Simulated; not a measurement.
# Si: As on a Si site, part 2 of 3

Aim: make an As on a Si site in a supercell of 32 atoms of Si, relax it, in the charges +1, 0, and find its formation energy, moment and surroundings.

DFT LDA, scalar-relativistic, plane waves, PAW.

## Step 7: Screening of the host, by linear response

File input.yaml:

```yaml
crystal:
  lattice:
    - [0.0, 2.7009711426, 2.7009711426]
    - [2.7009711426, 0.0, 2.7009711426]
    - [2.7009711426, 2.7009711426, 0.0]
  atoms:
    - { symbol: Si, position: [0.75, 0.75, 0.75] }
    - { symbol: Si, position: [0.5, 0.5, 0.5] }
basis:
  ecutwfc: 420
kpoints:
  mp_grid: { grid: [10, 10, 10] }
hamiltonian:
  xc: lda
scf:
  occupations: { method: fixed }
output: {}
phonons:
  method: dfpt
  dielectric: true
  rigid_motions: translations
```

Command:

```bash
$ dft run input.yaml --threads 4 --pin off --max-ram 8192MiB --backend cpu --events-out ev --progress --plain --runs-dir out
```

The log of the run:

```text
Warning: RAYON_NUM_THREADS=4 ignored (pool sized by the plan → 4); use --threads N
Engine: dft, aarch64-unknown-linux-gnu
Pseudopotentials: kind: paw
Pseudopotential: Si, paw, valence charge 4, recommended cutoff 420 eV (normal), Si.paw
Functional definition: SPW92
  exchange = slater_x
  correlation = pw_c
Crystal: 2 atoms, lattice volume = 39.408 Å³
Basis set: ecut = 420 eV, 749 PW (Γ), exchange–correlation on 64×64×64 points (8 copies of the dense FFT grid, shifted against one another)
Bands: 8, of which v1, the nominal top of the filled ones, is band 4 counted from 1 (3 counted from 0)
Symmetry: 48 space group operations
k-points: 171 of 1000 (irreducible under 4 space group operations, time reversal used)
Non-local potential: Si, projectors of the file, l = 0: 2, l = 1: 2, l = 2: 2
PAW form: soft (Blöchl's): semilocal exchange-correlation on the pseudo side does not see the compensation charge
PAW frozen core: Si, regenerated for the run's functional, and the local potential with it (the file was generated under x = pbe(κ = 0.804, μ = 0.2195149727645171), c = pbe(β = 0.06672455060314922))
PAW one-centre angular grid: Si, 110 points (default); XC on 64 Gauss nodes
Initial density: superposition of atomic densities (neutral atoms: chi_scale 0, normalization atom), corrected by the library's trained network
Initial wavefunctions: pseudopotential atomic-orbital guess
Functional: x = slater, c = lda
SCF iter   1: F=—  HF=-1217.296674 eV  |F-HF|=—  |Δ(HF+E_count)|=         —  Δρ=4.21e-3  dr2=4.12e-3  ethr=1.77e-3  ⟨swp⟩=4.2  Hψ=9820  notcnv=0  defer=315
preconditioner: auto → none  [insulator: Δε(μ)=0.463 eV  Ē_g=9.486 eV  n_scr=8 (ndim 8)  ℏωp=16.7 eV  f_vac=0.000  ε∞_Penn≈4.1]
SCF iter   2: F=—  HF=-1217.296074 eV  |F-HF|=—  |Δ(HF+E_count)|=   6.00e-4  Δρ=1.95e-3  dr2=8.64e-4  ethr=5.15e-5  ⟨swp⟩=1.9  Hψ=2970  notcnv=0  defer=323
SCF iter   3: F=—  HF=-1217.295908 eV  |F-HF|=—  |Δ(HF+E_count)|=   1.67e-4  Δρ=8.67e-5  dr2=2.63e-6  ethr=1.08e-5  ⟨swp⟩=2.3  Hψ=1889  notcnv=0  defer=331
SCF iter   4: F=—  HF=-1217.295907 eV  |F-HF|=—  |Δ(HF+E_count)|=   8.93e-7  Δρ=2.56e-5  dr2=2.73e-7  ethr=3.29e-8  ⟨swp⟩=2.1  Hψ=2051  notcnv=0  defer=127
SCF iter   5: F=—  HF=-1217.295908 eV  |F-HF|=—  |Δ(HF+E_count)|=   6.37e-7  Δρ=7.62e-6  dr2=1.73e-8  ethr=3.41e-9  ⟨swp⟩=2.0  Hψ=2052  notcnv=0  defer=74
SCF iter   6: F=-1217.295908 eV  HF=-1217.295908 eV  |F-HF|=2.27e-13  |Δ(HF+E_count)|=   5.26e-9  Δρ=1.86e-7  dr2=6.55e-12  ethr=1.25e-12  ⟨swp⟩=7.4  Hψ=10664  notcnv=0
SCF 1 converged in 6 iterations: F = -1217.295908 eV  dr2 = 6.55e-12
NSCF: frozen V_eff on 120 k-points
DFPT response loops at Γ: preconditioner auto → none (the input reference at scf.mixing.eps_inf says where Resta's filter doesn't serve); β = 0.50; Broyden in place of MSR1
── the response to a field inside a basis, on 10×10×10 k-points: an SCF that follows is theirs, and a resumed run solves both again ──
Bands: 5, of which v1, the nominal top of the filled ones, is band 4 counted from 1 (3 counted from 0)
k-points: 110 of 1000 (irreducible under 12 space group operations)
Initial density: handed on by an earlier stage of this run
Initial wavefunctions: pseudopotential atomic-orbital guess (no wavefunctions were taken with the density)
Eigensolver: Dense (110 Hₖ)
SCF iter   1: F=—  HF=-1217.296610 eV  |F-HF|=—  |Δ(HF+E_count)|=         —  Δρ=4.39e-5  dr2=3.88e-7  ethr=1.00e-1
preconditioner: auto → none  [insulator: Δε(μ)=0.612 eV  Ē_g=7.234 eV  n_scr=8 (ndim 8)  ℏωp=16.7 eV  f_vac=0.000  ε∞_Penn≈6.3]
SCF iter   2: F=-1217.296611 eV  HF=-1217.296611 eV  |F-HF|=3.57e-8  |Δ(HF+E_count)|=   7.21e-8  Δρ=2.10e-5  dr2=6.88e-8  ethr=4.85e-9
SCF 1 converged in 2 iterations: F = -1217.296611 eV  dr2 = 6.88e-8
DFPT response loops at Γ: mixed as the last ones told, above
WARN: field response: ε∞ stands inside a basis, on 10×10×10 points; the force constants stand on the 10×10×10 k-mesh, whose period is 12.73 times the interband length at k = (0.0000, 0.0000, 0.0000), direct gap 2.533 eV, under 14: take them and everything formed from them as unconverged, and compare with a denser kpoints.mp_grid
SCF converged after 6 iterations
Free energy (F): -1217.295908 eV
Harris-Foulkes:  -1217.295908 eV  (|F-HF|=2.27e-13)
Internal energy: -1217.295908 eV  (E = F + TS)
E sigma→0 (E₀):  -1217.295908 eV
Fermi energy:    6.219024 eV
--- Per-component energies (eV) ---
  E_band       = 8.796600
  E_kinetic    = 81.471362
  E_local      = -55.917322  (includes V_loc(G=0)·N_el)
  E_nonlocal   = 54.267352
  E_hartree    = 14.688459
  E_xc         = -109.860488
  E_vxc        = -94.575136  (∫ρ·V_xc dr)
  E_paw        = -972.365522  (= ΣΔE_a)
  E_vpaw       = -5.826581  (= ΣTr[D̂ρ^β])
  E_aug_tail   = 0.000011  (compensation charges beyond the density's cutoff)
  E_ewald      = -229.748422
  E_core_change = 0.168661  (= ΣΔE_core)
  E_smearing   = -0.000000  (= −TS)
  E_closure    = 0.000000  (closes the sum)
  Σ components = -1217.295908   (vs F -1217.295908, Δ=0.00e0)
--- Band table (eV; the first three rows and the last of 171) ---
  k-point 0: bands = ["-5.8553", "6.2190", "6.2190", "6.2190", "8.7518", "8.7518", "8.7518", "9.5820"]
  k-point 1: bands = ["-5.7226", "5.0575", "6.0168", "6.0168", "8.7571", "9.0485", "9.0485", "10.5033"]
  k-point 2: bands = ["-5.3305", "3.1726", "5.6313", "5.6313", "8.3902", "9.5588", "9.5588", "12.2504"]
  k-point 170: bands = ["-2.1325", "-0.8986", "1.9853", "2.9007", "9.8023", "10.1565", "11.5640", "12.0360"]
--- Phonons (Γ-DFPT): 1 representative perturbation + reference, on 171 of 1000 k-points (Σ response iterations 3) ---
  k mesh reduced under 4 symmetry operations, with k and −k counted as one. Each operation leaves every solved perturbation unchanged. A smaller set is not considered because the run solves the response to a homogeneous field
  ASR residual: 6.494e-5 → 0.000e0 eV/Å²; symmetrization residual: 2.523e-14 eV/Å²
  ASR residual per site (eV/Å²): 6.49e-5 6.49e-5
  Γ frequencies (cm⁻¹): 0.00 0.00 0.00 513.11 513.11 513.11
  ε∞ (high-frequency dielectric tensor):
       13.263737    -0.000000     0.000000
       -0.000000    13.263737    -0.000000
        0.000000    -0.000000    13.263737
  ε⁰ (static dielectric tensor: ions relaxed, cell fixed):
       13.263737    -0.000000     0.000000
       -0.000000    13.263737    -0.000000
        0.000000    -0.000000    13.263737
  ε⁰ − ε∞ (ionic part):
        0.000000    -0.000000    -0.000000
       -0.000000     0.000000    -0.000000
       -0.000000    -0.000000     0.000000
  softest optical mode at Γ: 513.11 cm⁻¹; the repairs (sum rule, projections) moved no ω² at Γ by more than (0.79 cm⁻¹)²
  Born effective charges Z* (e; rows j = field, columns β = displacement):
    site 0:
         0.00000    0.00000   -0.00000
         0.00000   -0.00000    0.00000
        -0.00000    0.00000   -0.00000
    site 1:
        -0.00000   -0.00000    0.00000
        -0.00000    0.00000   -0.00000
         0.00000   -0.00000    0.00000
  Z* charge neutrality: 3.465e-4 e pre-enforcement
  solved inside a basis spanned on kpoints, on 10×10×10 k-points, its susceptibility summed on 14×14×14: ε∞ is read to err by 4.0e-2, Z* by 4.3e-3 e (field_mesh: kpoints solves on kpoints)
  optical modes at Γ without the LO–TO term, one row a degenerate level:
      ω (cm⁻¹)  modes    IR ((D/Å)²/amu)
        513.11      3             0.0000
  optical modes at Γ + LO–TO along q̂ = [1.0000, 0.0000, 0.0000]:
      ω (cm⁻¹)  modes    IR ((D/Å)²/amu)
        513.11      3             0.0000
  optical modes at Γ + LO–TO along q̂ = [0.0000, 1.0000, 0.0000]:
      ω (cm⁻¹)  modes    IR ((D/Å)²/amu)
        513.11      3             0.0000
  optical modes at Γ + LO–TO along q̂ = [0.0000, 0.0000, 1.0000]:
      ω (cm⁻¹)  modes    IR ((D/Å)²/amu)
        513.11      3             0.0000
```

Run time: 7.9 s. Hardware: 4 threads of Arm Neoverse V2, shared host; peak memory 0.48 GiB.

The static tensor (mean 13.26) goes into the defect inputs, where it screens the image charges.

## Step 8: The perfect supercell

File input.yaml:

```yaml
crystal:
  lattice:
    - [5.4019422852, -5.4019422852, 5.4019422852]
    - [5.4019422852, 5.4019422852, -5.4019422852]
    - [-5.4019422852, 5.4019422852, 5.4019422852]
  atoms:
    - { symbol: Si, position: [0.0, 0.5, 0.75] }
    - { symbol: Si, position: [0.25, 0.25, 0.75] }
    - { symbol: Si, position: [0.5, 0.0, 0.75] }
    - { symbol: Si, position: [0.75, 0.5, 0.0] }
    - { symbol: Si, position: [0.75, 0.75, 0.75] }
    - { symbol: Si, position: [0.0, 0.25, 0.0] }
    - { symbol: Si, position: [0.25, 0.0, 0.0] }
    - { symbol: Si, position: [0.5, 0.5, 0.25] }
    - { symbol: Si, position: [0.5, 0.75, 0.0] }
    - { symbol: Si, position: [0.75, 0.25, 0.25] }
    - { symbol: Si, position: [0.0, 0.0, 0.25] }
    - { symbol: Si, position: [0.25, 0.5, 0.5] }
    - { symbol: Si, position: [0.25, 0.75, 0.25] }
    - { symbol: Si, position: [0.5, 0.25, 0.5] }
    - { symbol: Si, position: [0.75, 0.0, 0.5] }
    - { symbol: Si, position: [0.0, 0.75, 0.5] }
    - { symbol: Si, position: [0.75, 0.25, 0.5] }
    - { symbol: Si, position: [0.0, 0.0, 0.5] }
    - { symbol: Si, position: [0.25, 0.75, 0.5] }
    - { symbol: Si, position: [0.5, 0.25, 0.75] }
    - { symbol: Si, position: [0.5, 0.5, 0.5] }
    - { symbol: Si, position: [0.75, 0.0, 0.75] }
    - { symbol: Si, position: [0.0, 0.75, 0.75] }
    - { symbol: Si, position: [0.25, 0.25, 0.0] }
    - { symbol: Si, position: [0.25, 0.5, 0.75] }
    - { symbol: Si, position: [0.5, 0.0, 0.0] }
    - { symbol: Si, position: [0.75, 0.75, 0.0] }
    - { symbol: Si, position: [0.0, 0.25, 0.25] }
    - { symbol: Si, position: [0.0, 0.5, 0.0] }
    - { symbol: Si, position: [0.25, 0.0, 0.25] }
    - { symbol: Si, position: [0.5, 0.75, 0.25] }
    - { symbol: Si, position: [0.75, 0.5, 0.25] }
basis:
  ecutwfc: 420
  xc_grid: 2
kpoints:
  mp_grid: { grid: [3, 3, 3], shift: [0.0, 0.0, 0.0] }
hamiltonian:
  xc: lda
scf:
  occupations: { method: gaussian, width: 0.02 }
output:
  forces: true
  stress: true
  eigenvalues: true
```

Command:

```bash
$ dft run input.yaml --threads 4 --pin off --max-ram 8192MiB --backend cpu --events-out ev --progress --plain --runs-dir out
```

The log of the run, shortened:

```text
Warning: RAYON_NUM_THREADS=4 ignored (pool sized by the plan → 4); use --threads N
[...]
[... 3 set-up lines as earlier in the session ...]
[...]
Crystal: 32 atoms, lattice volume = 630.536 Å³
Basis set: ecut = 420 eV, 12215 PW (Γ), exchange–correlation on 128×128×128 points (8 copies of the dense FFT grid, shifted against one another)
[...]
  atom   4  Si     0.00000000    -0.00000000    -0.00000000
  atom   5  Si     0.00000000    -0.00000000    -0.00000000
  atom   6  Si    -0.00000000    -0.00000000    -0.00000000
  atom   7  Si    -0.00000000    -0.00000000    -0.00000000
  atom   8  Si     0.00000000    -0.00000000    -0.00000000
[...]
--- Stress (GPa, compression-positive) ---
        0.001802       0.000000      -0.000000
        0.000000       0.001802      -0.000000
        0.000000      -0.000000       0.001802
  P = ⅓ Tr σ = 0.0018 GPa (0.018 kbar)
--- Band table (eV) ---
[...]
```

Run time: 6.3 s. Hardware: 4 threads of Arm Neoverse V2, shared host; peak memory 1.7 GiB.

## Step 9: Changed: xc_grid 3, mp_grid.shift [0.5, 0.5, 0.5]

input.yaml: that of step 8 with these lines changed.

```diff
@@ -40,5 +40,5 @@
   ecutwfc: 420
-  xc_grid: 2
+  xc_grid: 3
 kpoints:
-  mp_grid: { grid: [3, 3, 3], shift: [0.0, 0.0, 0.0] }
+  mp_grid: { grid: [3, 3, 3], shift: [0.5, 0.5, 0.5] }
 hamiltonian:
@@ -49,3 +49,3 @@
   forces: true
+  eigenvalues: true
   stress: true
-  eigenvalues: true
```

Command:

```bash
$ dft run input.yaml --threads 4 --pin off --max-ram 8192MiB --backend cpu --events-out ev --progress --plain --runs-dir out
```

The log of the run, shortened:

```text
Warning: RAYON_NUM_THREADS=4 ignored (pool sized by the plan → 4); use --threads N
[...]
[... 3 set-up lines as earlier in the session ...]
[...]
Crystal: 32 atoms, lattice volume = 630.536 Å³
Basis set: ecut = 420 eV, 12215 PW (Γ), exchange–correlation on 192×192×192 points (27 copies of the dense FFT grid, shifted against one another)
[...]
  atom   4  Si     0.00000000     0.00000000     0.00000000
  atom   5  Si     0.00000000    -0.00000000     0.00000000
  atom   6  Si    -0.00000000     0.00000000     0.00000000
  atom   7  Si     0.00000000    -0.00000000    -0.00000000
  atom   8  Si     0.00000000     0.00000000    -0.00000000
[...]
--- Stress (GPa, compression-positive) ---
        0.006919       0.000000       0.000000
        0.000000       0.006919       0.000000
       -0.000000      -0.000000       0.006919
  P = ⅓ Tr σ = 0.0069 GPa (0.069 kbar)
--- Band table (eV) ---
[...]
```

Wall time 6 s (4 threads of Arm Neoverse V2, shared host); peak memory 1.8 GiB.

| run | ending | energy change | pressure (GPa) | gap (eV) | force (eV/Å) | cycles | time |
| --- | --- | --- | --- | --- | --- | --- | --- |
| step 8 | converged | 0 | 0.0 | 0.58 | 0.00 | 6 | 6.3 s |
| variant | converged | -0.1 meV/atom | 0.0 | 0.88 | 0.00 | 6 | 6 s |

Changing the numerical grids and k-point mesh moves the energy by -0.1 meV/atom, and the gap on the mesh goes from 0.58 to 0.88 eV. A gap read on a mesh depends on which points the mesh holds, and a coarse mesh shifts the density too.

The supercell's rows, in vectors of the relaxed cell: -1 3 -1; -1 -1 3; 3 -1 -1.

## Step 10: Setting up the defect

The atom at (0.000, 0.500, 0.750) of the supercell is replaced. A small random displacement (spread 0.06 Å) lets the symmetry of the site break. Its neighbours are 4 Si at 2.34 Å.

## Step 11: Relaxing the defect, charge 0

input.yaml: that of step 8 with these lines changed.

```diff
@@ -6,3 +6,3 @@
   atoms:
-    - { symbol: Si, position: [0.0, 0.5, 0.75] }
+    - { symbol: As, position: [0.0135413099, 0.4993379454, 0.7507063436], spin: 0.2 }
     - { symbol: Si, position: [0.25, 0.25, 0.75] }
@@ -22,3 +22,3 @@
     - { symbol: Si, position: [0.0, 0.75, 0.5] }
-    - { symbol: Si, position: [0.75, 0.25, 0.5] }
+    - { symbol: Si, position: [0.7320317019, 0.2447374884, 0.4956594584], spin: 0.2 }
     - { symbol: Si, position: [0.0, 0.0, 0.5] }
@@ -28,5 +28,5 @@
     - { symbol: Si, position: [0.75, 0.0, 0.75] }
-    - { symbol: Si, position: [0.0, 0.75, 0.75] }
+    - { symbol: Si, position: [0.018572633, 0.7626287714, 0.7493037731], spin: 0.2 }
     - { symbol: Si, position: [0.25, 0.25, 0.0] }
-    - { symbol: Si, position: [0.25, 0.5, 0.75] }
+    - { symbol: Si, position: [0.2455468528, 0.4993607822, 0.744850688], spin: 0.2 }
     - { symbol: Si, position: [0.5, 0.0, 0.0] }
@@ -34,3 +34,3 @@
     - { symbol: Si, position: [0.0, 0.25, 0.25] }
-    - { symbol: Si, position: [0.0, 0.5, 0.0] }
+    - { symbol: Si, position: [0.0039731561, 0.4988424161, -0.0024379364], spin: 0.2 }
     - { symbol: Si, position: [0.25, 0.0, 0.25] }
@@ -38,2 +38,10 @@
     - { symbol: Si, position: [0.75, 0.5, 0.25] }
+  host:
+    lattice:
+      - [0.0, 2.7009711426, 2.7009711426]
+      - [2.7009711426, 0.0, 2.7009711426]
+      - [2.7009711426, 2.7009711426, 0.0]
+    atoms:
+      - { symbol: Si, position: [0.75, 0.75, 0.75] }
+      - { symbol: Si, position: [0.5, 0.5, 0.5] }
 basis:
@@ -49,3 +57,13 @@
   forces: true
-  stress: true
+  stress: false
   eigenvalues: true
+  populations: true
+  charged_corrections:
+    defect_position: [0.0, 0.5, 0.75]
+    epsilon: [[13.2637, 0.0, 0.0], [0.0, 13.2637, 0.0], [0.0, 0.0, 13.2637]]
+magnetization:
+  spin_polarized: true
+relax:
+  adjacent_minimum: "off"
+  f_tol: 0.025
+  max_steps: 45
```

Command:

```bash
$ dft run input.yaml --threads 4 --pin off --max-ram 8192MiB --backend cpu --events-out ev --progress --plain --runs-dir out
```

The log of the run, shortened:

```text
Warning: RAYON_NUM_THREADS=4 ignored (pool sized by the plan → 4); use --threads N
[...]
[... 1 set-up line as earlier in the session ...]
Pseudopotential: As, paw, valence charge 15, recommended cutoff 420 eV (normal), As.paw
[... 2 set-up lines as earlier in the session ...]
[...]
Crystal: 32 atoms, lattice volume = 630.536 Å³
Basis set: ecut = 420 eV, 12215 PW (Γ), exchange–correlation on 128×128×128 points (8 copies of the dense FFT grid, shifted against one another)
[...]
WARN: the starting moments were not kept: the SCF closed with an absolute magnetisation of 1.3e-4 μB, where they sum to 1 μB in size (5 sites). That is at most 0.1 of that sum. Measured as dr2_m measures the in/out step, that magnetisation stands 2.0e-10 eV from none, at or under the [...]
relax step   3: F+E_penalty+E_count = -23641.41895332 eV  Δ(F+E_penalty+E_count) = -6.076e-2 eV  max|allowed force component| = 1.384e-2 eV/Å  Δτ_max = 0.0575 Å  (4 SCF iters, dr2 threshold 2.40e-5 eV, accepted)
[...]
spin=Collinear: Resta preconditioning applied to the charge; magnetization (m = ρ↑ − ρ↓) channel mixes plain (no charge-response kernel on spin).
[...]
SCF iter   3: F=—  HF=-23641.418955 eV  |F-HF|=—  |Δ(HF+E_count)|=   9.47e-8  Δρ=3.79e-6 (↑3.78e-6 ↓3.79e-6)  dr2=4.06e-7  dr2_m=1.65e-9  M=0.000 μB ∫|m|=0.000 μB  β_m=0.65  ethr=1.90e-9  ⟨swp⟩=2.0  Hψ=2768  notcnv=0
```

(Continued in part 3 of 3.)
